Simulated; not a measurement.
# MoH+ (quintet): B2PLYP, RPA-PBE over a scan of the distance Mo1–H2, def2-TZVP

How well do these functionals follow the top wave-function level for MoH+ (quintet) over a scan of the distance Mo1–H2?

Computed with an electronic-structure code, Gaussian basis. Level: def2-TZVP, all electrons in the functionals, frozen cores in the correlation of double hybrids and RPA.

To be run: B2PLYP, RPA-PBE, at 1.324 Å; 1.462 Å; 1.666 Å; 1.871 Å; 2.029 Å; 2.307 Å; 2.732 Å; 3.136 Å; 3.582 Å; 4.593 Å; 5.555 Å.

29 further runs of the same task are left out: 18 for a known fault of the program, 11 that didn't finish.

## (1) What is computed

The geometry derives from a PBE0/def2-TZVP stationary point (not a proven minimum). One bond is set to the value named and the two fragments are kept rigid. No spin-orbit coupling is included. Elements past krypton take def2 core potentials.

2 atoms, charge 1, spin multiplicity 5.

Atoms are counted from 1 here; the program's logs count them from 0.

Bond lengths: Mo1–H2 1.666 Å.

Geometry (Å):

```xyz
2

Mo    0.00000    0.00000    0.00000
H     0.00000    0.00000    1.66620
```

No dispersion term is added.

The geometry shown and the zero of energy belong to the point 1.666 Å. The yardstick, FCI, and other wave-function levels (R restricted, U unrestricted, valence and pair active spaces) come from earlier runs.

## (2) B2PLYP, 1.324 Å

File in.yaml:

```yaml
crystal:
  periodic: [false, false, false]
  atoms:
    - {symbol: Mo, position_ang: [0.000000, 0.000000, 0.000000]}
    - {symbol: H, position_ang: [0.000000, 0.000000, 1.324000]}
basis:
  gaussian: {orbitals: def2-TZVP}
total_charge: 1
magnetization: {spin_polarized: true, initial_magnetization: 4}
hamiltonian: {xc: {name: B2PLYP}}
correlation: {electrons: outside_noble_gas}
```

Run with:

```sh
dft run in.yaml --threads 1 --pin off --events-out ev --progress --plain --max-ram 2393MiB
```

The program printed:

```text
Functional definition: B2PLYP
  name "B2PLYP"
  cite "Grimme, J. Chem. Phys. 124, 034108 (2006) doi:10.1063/1.2148954"
  cite "Becke, Phys. Rev. A 38, 3098 (1988) doi:10.1103/PhysRevA.38.3098"
  cite "Lee, Yang & Parr, Phys. Rev. B 37, 785 (1988) doi:10.1103/PhysRevB.37.785"
  parameter a = 0.53
  parameter c = 0.27
  exchange = (1 - a)*b88_x + a*exact_x
  correlation = (1 - c)*lyp_c + c*(mp2_os + mp2_ss)
407 factors; integrals over basis functions are off by at most 1.2e-3 eV
mean field evaluation 1: about -1851.8690 eV, gradient 2.6e1 eV
mean field evaluation 2: about -1851.8757 eV, gradient 2.6e1 eV
mean field evaluation 4: about -1854.4989 eV, gradient 1.3e0 eV
mean field evaluation 8: about -1854.5392 eV, gradient 1.3e-1 eV
mean field evaluation 16: about -1854.5397 eV, gradient 7.1e-5 eV
mean field evaluation 32: about -1854.4355 eV, gradient 1.6e0 eV
mean field -1854.53969491 eV, -68.1530767360 hartree, gradient 1.4e-6 eV, S^2 6.014850; 4 other end points of the search recorded, 0 dependent functions left out
4 core orbitals not correlated: weight in the atoms' cores, before any rotation towards them, 0.996 or more for the frozen orbitals, at most 0.003 for the correlated occupied ones
reference -1854.53980058 eV, -68.1530806191 hartree; 5, 1 occupied and 37, 41 virtual orbitals, 407 factors
second order -2.74997056 eV of doubles, -0.00000000 eV of singles
Total energy: -1855.28229263 eV, -68.1803666986 hartree
```

Wall time 2.2 s (1 thread of Arm Neoverse V1, shared host).

From the report: ⟨S²⟩ of the determinant 6.015 (pure quintet: 6.00).

## (3) B2PLYP, 1.462 Å

in.yaml, as its differences from that of step 2:

```diff
@@ -4,3 +4,3 @@
     - {symbol: Mo, position_ang: [0.000000, 0.000000, 0.000000]}
-    - {symbol: H, position_ang: [0.000000, 0.000000, 1.324000]}
+    - {symbol: H, position_ang: [0.000000, 0.000000, 1.462000]}
 basis:
```

Same command.

The program printed, cut to the lines that bear on the results:

```text
Functional definition: B2PLYP
  name "B2PLYP"
  cite "Grimme, J. Chem. Phys. 124, 034108 (2006) doi:10.1063/1.2148954"
  cite "Becke, Phys. Rev. A 38, 3098 (1988) doi:10.1103/PhysRevA.38.3098"
  cite "Lee, Yang & Parr, Phys. Rev. B 37, 785 (1988) doi:10.1103/PhysRevB.37.785"
[...]
409 factors; integrals over basis functions are off by at most 7.0e-4 eV
[...]
mean field -1855.55151978 eV, -68.1902606141 hartree, gradient 3.7e-6 eV, S^2 6.023140; 4 other end points of the search recorded, 0 dependent functions left out
4 core orbitals not correlated: weight in the atoms' cores, before any rotation towards them, 0.998 or more for the frozen orbitals, at most 0.001 for the correlated occupied ones
reference -1855.55162675 eV, -68.1902645450 hartree; 5, 1 occupied and 37, 41 virtual orbitals, 409 factors
second order -2.68569754 eV of doubles, -0.00000000 eV of singles
Total energy: -1856.27676509 eV, -68.2169128874 hartree
```

Run time: 2.1 s. Hardware: 1 thread of Arm Neoverse V1, shared host.

From the report: ⟨S²⟩ of the determinant 6.023 (pure quintet: 6.00).

## (4) B2PLYP, 1.666 Å

in.yaml, as its differences from that of step 3:

```diff
@@ -4,3 +4,3 @@
     - {symbol: Mo, position_ang: [0.000000, 0.000000, 0.000000]}
-    - {symbol: H, position_ang: [0.000000, 0.000000, 1.462000]}
+    - {symbol: H, position_ang: [0.000000, 0.000000, 1.666200]}
 basis:
```

The command is unchanged.

The program printed, cut to the lines that bear on the results:

```text
Functional definition: B2PLYP
  name "B2PLYP"
  cite "Grimme, J. Chem. Phys. 124, 034108 (2006) doi:10.1063/1.2148954"
  cite "Becke, Phys. Rev. A 38, 3098 (1988) doi:10.1103/PhysRevA.38.3098"
  cite "Lee, Yang & Parr, Phys. Rev. B 37, 785 (1988) doi:10.1103/PhysRevB.37.785"
[...]
407 factors; integrals over basis functions are off by at most 1.1e-3 eV
[...]
mean field -1855.99325560 eV, -68.2064941057 hartree, gradient 3.6e-6 eV, S^2 6.049490; 4 other end points of the search recorded, 0 dependent functions left out
4 core orbitals not correlated: weight in the atoms' cores, before any rotation towards them, 0.999 or more for the frozen orbitals, at most 0.000 for the correlated occupied ones
reference -1855.99336550 eV, -68.2064981446 hartree; 5, 1 occupied and 37, 41 virtual orbitals, 407 factors
second order -2.57631384 eV of doubles, -0.00000000 eV of singles
Total energy: -1856.68897024 eV, -68.2320611472 hartree
```

It took 2.1 s on 1 thread of Arm Neoverse V1, shared host.

From the report: ⟨S²⟩ of the determinant 6.049 (pure quintet: 6.00).

## (5) B2PLYP, 1.871 Å

in.yaml, as its differences from that of step 4:

```diff
@@ -4,3 +4,3 @@
     - {symbol: Mo, position_ang: [0.000000, 0.000000, 0.000000]}
-    - {symbol: H, position_ang: [0.000000, 0.000000, 1.666200]}
+    - {symbol: H, position_ang: [0.000000, 0.000000, 1.871000]}
 basis:
```

Same command.

The program printed, cut to the lines that bear on the results:

```text
Functional definition: B2PLYP
  name "B2PLYP"
  cite "Grimme, J. Chem. Phys. 124, 034108 (2006) doi:10.1063/1.2148954"
  cite "Becke, Phys. Rev. A 38, 3098 (1988) doi:10.1103/PhysRevA.38.3098"
  cite "Lee, Yang & Parr, Phys. Rev. B 37, 785 (1988) doi:10.1103/PhysRevB.37.785"
[...]
405 factors; integrals over basis functions are off by at most 1.3e-3 eV
[...]
mean field -1855.80651769 eV, -68.1996316144 hartree, gradient 2.9e-6 eV, S^2 6.127462; 4 other end points of the search recorded, 0 dependent functions left out
4 core orbitals not correlated: weight in the atoms' cores, before any rotation towards them, 1.000 or more for the frozen orbitals, at most 0.000 for the correlated occupied ones
reference -1855.80663040 eV, -68.1996357563 hartree; 5, 1 occupied and 37, 41 virtual orbitals, 405 factors
second order -2.44476092 eV of doubles, -0.00000000 eV of singles
Total energy: -1856.46671585 eV, -68.2238934491 hartree
```

Run time: 2.2 s. Hardware: 1 thread of Arm Neoverse V1, shared host.

From the report: ⟨S²⟩ of the determinant 6.127 (pure quintet: 6.00).

From 1.666 Å: +21.4 kJ/mol.

## (6) B2PLYP, 2.029 Å

in.yaml, as its differences from that of step 5:

```diff
@@ -4,3 +4,3 @@
     - {symbol: Mo, position_ang: [0.000000, 0.000000, 0.000000]}
-    - {symbol: H, position_ang: [0.000000, 0.000000, 1.871000]}
+    - {symbol: H, position_ang: [0.000000, 0.000000, 2.029000]}
 basis:
```

The command is unchanged.

The program printed, cut to the lines that bear on the results:

```text
Functional definition: B2PLYP
  name "B2PLYP"
  cite "Grimme, J. Chem. Phys. 124, 034108 (2006) doi:10.1063/1.2148954"
  cite "Becke, Phys. Rev. A 38, 3098 (1988) doi:10.1103/PhysRevA.38.3098"
  cite "Lee, Yang & Parr, Phys. Rev. B 37, 785 (1988) doi:10.1103/PhysRevB.37.785"
[...]
405 factors; integrals over basis functions are off by at most 1.2e-3 eV
[...]
mean field -1855.50327245 eV, -68.1884875574 hartree, gradient 4.3e-6 eV, S^2 6.274563; 7 other end points of the search recorded, 0 dependent functions left out
4 core orbitals not correlated: weight in the atoms' cores, before any rotation towards them, 1.000 or more for the frozen orbitals, at most 0.000 for the correlated occupied ones
reference -1855.50338638 eV, -68.1884917442 hartree; 5, 1 occupied and 37, 41 virtual orbitals, 405 factors
second order -2.27169621 eV of doubles, -0.00000000 eV of singles
Total energy: -1856.11674436 eV, -68.2110322341 hartree
```

Run time: 2.8 s. Hardware: 1 thread of Arm Neoverse V1, shared host.

From the report: ⟨S²⟩ of the determinant 6.275 (pure quintet: 6.00).

From 1.666 Å: +55.2 kJ/mol.

## (7) B2PLYP, 2.307 Å

in.yaml, as its differences from that of step 6:

```diff
@@ -4,3 +4,3 @@
     - {symbol: Mo, position_ang: [0.000000, 0.000000, 0.000000]}
-    - {symbol: H, position_ang: [0.000000, 0.000000, 2.029000]}
+    - {symbol: H, position_ang: [0.000000, 0.000000, 2.307000]}
 basis:
```

The command is unchanged.

The program printed, cut to the lines that bear on the results:

```text
Functional definition: B2PLYP
  name "B2PLYP"
  cite "Grimme, J. Chem. Phys. 124, 034108 (2006) doi:10.1063/1.2148954"
  cite "Becke, Phys. Rev. A 38, 3098 (1988) doi:10.1103/PhysRevA.38.3098"
  cite "Lee, Yang & Parr, Phys. Rev. B 37, 785 (1988) doi:10.1103/PhysRevB.37.785"
[...]
405 factors; integrals over basis functions are off by at most 6.7e-4 eV
[...]
mean field -1855.02029317 eV, -68.1707383961 hartree, gradient 5.0e-6 eV, S^2 6.634328; 11 other end points of the search recorded, 0 dependent functions left out
4 core orbitals not correlated: weight in the atoms' cores, before any rotation towards them, 1.000 or more for the frozen orbitals, at most 0.000 for the correlated occupied ones
reference -1855.02040976 eV, -68.1707426807 hartree; 5, 1 occupied and 37, 41 virtual orbitals, 405 factors
second order -1.86851260 eV of doubles, -0.00000000 eV of singles
Total energy: -1855.52490816 eV, -68.1892826549 hartree
```

It took 7 s on 1 thread of Arm Neoverse V1, shared host.

From the report: ⟨S²⟩ of the determinant 6.634 (pure quintet: 6.00). The determinant is far from a pure spin state, so its energy mixes those of several spin states (harmless only where they are near-degenerate, as at dissociation).

From 1.666 Å: +112.3 kJ/mol.

## (8) B2PLYP, 2.732 Å

in.yaml, as its differences from that of step 7:

```diff
@@ -4,3 +4,3 @@
     - {symbol: Mo, position_ang: [0.000000, 0.000000, 0.000000]}
-    - {symbol: H, position_ang: [0.000000, 0.000000, 2.307000]}
+    - {symbol: H, position_ang: [0.000000, 0.000000, 2.732000]}
 basis:
```

The command is unchanged.

The program printed, cut to the lines that bear on the results:

```text
Functional definition: B2PLYP
  name "B2PLYP"
  cite "Grimme, J. Chem. Phys. 124, 034108 (2006) doi:10.1063/1.2148954"
  cite "Becke, Phys. Rev. A 38, 3098 (1988) doi:10.1103/PhysRevA.38.3098"
  cite "Lee, Yang & Parr, Phys. Rev. B 37, 785 (1988) doi:10.1103/PhysRevB.37.785"
[...]
405 factors; integrals over basis functions are off by at most 3.9e-4 eV
[...]
mean field -1854.66407218 eV, -68.1576475162 hartree, gradient 1.5e-6 eV, S^2 6.914117; 10 other end points of the search recorded, 0 dependent functions left out
4 core orbitals not correlated: weight in the atoms' cores, before any rotation towards them, 1.000 or more for the frozen orbitals, at most 0.000 for the correlated occupied ones
reference -1854.66419186 eV, -68.1576519144 hartree; 5, 1 occupied and 37, 41 virtual orbitals, 405 factors
second order -1.53948204 eV of doubles, -0.00000000 eV of singles
Total energy: -1855.07985201 eV, -68.1729271432 hartree
```

Run time: 10 s. Hardware: 1 thread of Arm Neoverse V1, shared host.

From the report: ⟨S²⟩ of the determinant 6.914 (pure quintet: 6.00). The determinant is far from a pure spin state, so its energy mixes those of several spin states (harmless only where they are near-degenerate, as at dissociation).

From 1.666 Å: +155.3 kJ/mol.

## (9) B2PLYP, 3.136 Å

in.yaml, as its differences from that of step 8:

```diff
@@ -4,3 +4,3 @@
     - {symbol: Mo, position_ang: [0.000000, 0.000000, 0.000000]}
-    - {symbol: H, position_ang: [0.000000, 0.000000, 2.732000]}
+    - {symbol: H, position_ang: [0.000000, 0.000000, 3.136000]}
 basis:
```

Launched as before.

The program printed, cut to the lines that bear on the results:

```text
Functional definition: B2PLYP
  name "B2PLYP"
  cite "Grimme, J. Chem. Phys. 124, 034108 (2006) doi:10.1063/1.2148954"
  cite "Becke, Phys. Rev. A 38, 3098 (1988) doi:10.1103/PhysRevA.38.3098"
  cite "Lee, Yang & Parr, Phys. Rev. B 37, 785 (1988) doi:10.1103/PhysRevB.37.785"
[...]
405 factors; integrals over basis functions are off by at most 2.8e-4 eV
[...]
mean field -1854.53284406 eV, -68.1528249718 hartree, gradient 7.8e-6 eV, S^2 6.976213; 12 other end points of the search recorded, 0 dependent functions left out
4 core orbitals not correlated: weight in the atoms' cores, before any rotation towards them, 1.000 or more for the frozen orbitals, at most 0.000 for the correlated occupied ones
reference -1854.53296565 eV, -68.1528294399 hartree; 5, 1 occupied and 37, 41 virtual orbitals, 405 factors
second order -1.46342022 eV of doubles, -0.00000000 eV of singles
Total energy: -1854.92808911 eV, -68.1673499592 hartree
```

Run time: 11 s. Hardware: 1 thread of Arm Neoverse V1, shared host.

From the report: ⟨S²⟩ of the determinant 6.976 (pure quintet: 6.00). The determinant is far from a pure spin state, so its energy mixes those of several spin states (harmless only where they are near-degenerate, as at dissociation).

From 1.666 Å: +169.9 kJ/mol.

## (10) B2PLYP, 3.582 Å

in.yaml, as its differences from that of step 9:

```diff
@@ -4,3 +4,3 @@
     - {symbol: Mo, position_ang: [0.000000, 0.000000, 0.000000]}
-    - {symbol: H, position_ang: [0.000000, 0.000000, 3.136000]}
+    - {symbol: H, position_ang: [0.000000, 0.000000, 3.582000]}
 basis:
```

The command is unchanged.

The program printed, cut to the lines that bear on the results:

```text
Functional definition: B2PLYP
  name "B2PLYP"
  cite "Grimme, J. Chem. Phys. 124, 034108 (2006) doi:10.1063/1.2148954"
  cite "Becke, Phys. Rev. A 38, 3098 (1988) doi:10.1103/PhysRevA.38.3098"
  cite "Lee, Yang & Parr, Phys. Rev. B 37, 785 (1988) doi:10.1103/PhysRevB.37.785"
[...]
405 factors; integrals over basis functions are off by at most 3.6e-4 eV
[...]
mean field -1854.46602423 eV, -68.1503693881 hartree, gradient 4.1e-6 eV, S^2 6.993606; 12 other end points of the search recorded, 0 dependent functions left out
4 core orbitals not correlated: weight in the atoms' cores, before any rotation towards them, 1.000 or more for the frozen orbitals, at most 0.000 for the correlated occupied ones
reference -1854.46615197 eV, -68.1503740825 hartree; 5, 1 occupied and 37, 41 virtual orbitals, 405 factors
second order -1.43942003 eV of doubles, -0.00000000 eV of singles
Total energy: -1854.85479537 eV, -68.1646564643 hartree
```

Run time: 11 s. Hardware: 1 thread of Arm Neoverse V1, shared host.

From the report: ⟨S²⟩ of the determinant 6.994 (pure quintet: 6.00). The determinant is far from a pure spin state, so its energy mixes those of several spin states (harmless only where they are near-degenerate, as at dissociation).

From 1.666 Å: +177.0 kJ/mol.

## (11) B2PLYP, 4.593 Å

in.yaml, as its differences from that of step 10:

```diff
@@ -4,3 +4,3 @@
     - {symbol: Mo, position_ang: [0.000000, 0.000000, 0.000000]}
-    - {symbol: H, position_ang: [0.000000, 0.000000, 3.582000]}
+    - {symbol: H, position_ang: [0.000000, 0.000000, 4.593000]}
 basis:
```

Same command.

The program printed, cut to the lines that bear on the results:

```text
Functional definition: B2PLYP
  name "B2PLYP"
  cite "Grimme, J. Chem. Phys. 124, 034108 (2006) doi:10.1063/1.2148954"
  cite "Becke, Phys. Rev. A 38, 3098 (1988) doi:10.1103/PhysRevA.38.3098"
  cite "Lee, Yang & Parr, Phys. Rev. B 37, 785 (1988) doi:10.1103/PhysRevB.37.785"
[...]
405 factors; integrals over basis functions are off by at most 3.7e-4 eV
[...]
mean field -1854.42245446 eV, -68.1487682287 hartree, gradient 3.7e-6 eV, S^2 7.000085; 10 other end points of the search recorded, 0 dependent functions left out
4 core orbitals not correlated: weight in the atoms' cores, before any rotation towards them, 1.000 or more for the frozen orbitals, at most 0.000 for the correlated occupied ones
reference -1854.42259814 eV, -68.1487735089 hartree; 5, 1 occupied and 37, 41 virtual orbitals, 405 factors
second order -1.42807904 eV of doubles, -0.00000000 eV of singles
Total energy: -1854.80817948 eV, -68.1629433618 hartree
```

Run time: 11 s. Hardware: 1 thread of Arm Neoverse V1, shared host.

From the report: ⟨S²⟩ of the determinant 7.000 (pure quintet: 6.00). The determinant is far from a pure spin state, so its energy mixes those of several spin states (harmless only where they are near-degenerate, as at dissociation).

From 1.666 Å: +181.5 kJ/mol.

## (12) B2PLYP, 5.555 Å

in.yaml, as its differences from that of step 11:

```diff
@@ -4,3 +4,3 @@
     - {symbol: Mo, position_ang: [0.000000, 0.000000, 0.000000]}
-    - {symbol: H, position_ang: [0.000000, 0.000000, 4.593000]}
+    - {symbol: H, position_ang: [0.000000, 0.000000, 5.555000]}
 basis:
```

The command is unchanged.

The program printed, cut to the lines that bear on the results:

```text
Functional definition: B2PLYP
  name "B2PLYP"
  cite "Grimme, J. Chem. Phys. 124, 034108 (2006) doi:10.1063/1.2148954"
  cite "Becke, Phys. Rev. A 38, 3098 (1988) doi:10.1103/PhysRevA.38.3098"
  cite "Lee, Yang & Parr, Phys. Rev. B 37, 785 (1988) doi:10.1103/PhysRevB.37.785"
[...]
405 factors; integrals over basis functions are off by at most 5.9e-4 eV
[...]
mean field -1854.41575612 eV, -68.1485220694 hartree, gradient 4.5e-6 eV, S^2 7.000452; 9 other end points of the search recorded, 0 dependent functions left out
4 core orbitals not correlated: weight in the atoms' cores, before any rotation towards them, 1.000 or more for the frozen orbitals, at most 0.000 for the correlated occupied ones
reference -1854.41590158 eV, -68.1485274149 hartree; 5, 1 occupied and 37, 41 virtual orbitals, 405 factors
second order -1.42705829 eV of doubles, -0.00000000 eV of singles
Total energy: -1854.80120732 eV, -68.1626871396 hartree
```

It took 13 s on 1 thread of Arm Neoverse V1, shared host.

From the report: ⟨S²⟩ of the determinant 7.000 (pure quintet: 6.00). The determinant is far from a pure spin state, so its energy mixes those of several spin states (harmless only where they are near-degenerate, as at dissociation).

From 1.666 Å: +182.1 kJ/mol.

## (13) RPA-PBE, 1.324 Å

File in.yaml:

```yaml
crystal:
  periodic: [false, false, false]
  atoms:
    - {symbol: Mo, position_ang: [0.000000, 0.000000, 0.000000]}
    - {symbol: H, position_ang: [0.000000, 0.000000, 1.324000]}
basis:
  gaussian: {orbitals: def2-TZVP}
total_charge: 1
magnetization: {spin_polarized: true, initial_magnetization: 4}
hamiltonian: {xc: {name: PBE}}
correlation: {method: rpa, electrons: outside_noble_gas}
```

Launched as before.

The program printed, cut to the lines that bear on the results:

```text
Functional definition: PBE
  name "PBE"
  cite "Perdew, Burke & Ernzerhof, Phys. Rev. Lett. 77, 3865 (1996) doi:10.1103/PhysRevLett.77.3865"
  parent pbe
[...]
407 factors; integrals over basis functions are off by at most 1.2e-3 eV
[...]
mean field -1860.55576729 eV, -68.3741633179 hartree, gradient 9.2e-7 eV, S^2 6.007600; 12 other end points of the search recorded, 0 dependent functions left out
4 core orbitals not correlated: weight in the atoms' cores, before any rotation towards them, 0.997 or more for the frozen orbitals, at most 0.002 for the correlated occupied ones
reference -1844.57612434 eV, -67.7869222710 hartree; 5, 1 occupied and 37, 41 virtual orbitals, 407 factors
Total energy: -1849.23927289 eV, -67.9582898191 hartree
```

It took 6.5 s on 1 thread of Arm Neoverse V1, shared host.

From the report: ⟨S²⟩ of the determinant 6.008 (pure quintet: 6.00).

## (14) RPA-PBE, 1.462 Å

in.yaml, as its differences from that of step 13:

```diff
@@ -4,3 +4,3 @@
     - {symbol: Mo, position_ang: [0.000000, 0.000000, 0.000000]}
-    - {symbol: H, position_ang: [0.000000, 0.000000, 1.324000]}
+    - {symbol: H, position_ang: [0.000000, 0.000000, 1.462000]}
 basis:
```

Same command.

The program printed, cut to the lines that bear on the results:

```text
Functional definition: PBE
  name "PBE"
  cite "Perdew, Burke & Ernzerhof, Phys. Rev. Lett. 77, 3865 (1996) doi:10.1103/PhysRevLett.77.3865"
  parent pbe
[...]
409 factors; integrals over basis functions are off by at most 7.0e-4 eV
[...]
mean field -1861.54575765 eV, -68.4105447925 hartree, gradient 1.2e-6 eV, S^2 6.011844; 12 other end points of the search recorded, 0 dependent functions left out
4 core orbitals not correlated: weight in the atoms' cores, before any rotation towards them, 0.999 or more for the frozen orbitals, at most 0.001 for the correlated occupied ones
reference -1845.59310204 eV, -67.8242955120 hartree; 5, 1 occupied and 37, 41 virtual orbitals, 409 factors
Total energy: -1850.27115837 eV, -67.9962109113 hartree
```

Run time: 7 s. Hardware: 1 thread of Arm Neoverse V1, shared host.

From the report: ⟨S²⟩ of the determinant 6.012 (pure quintet: 6.00).

[end of part 1 of 2]
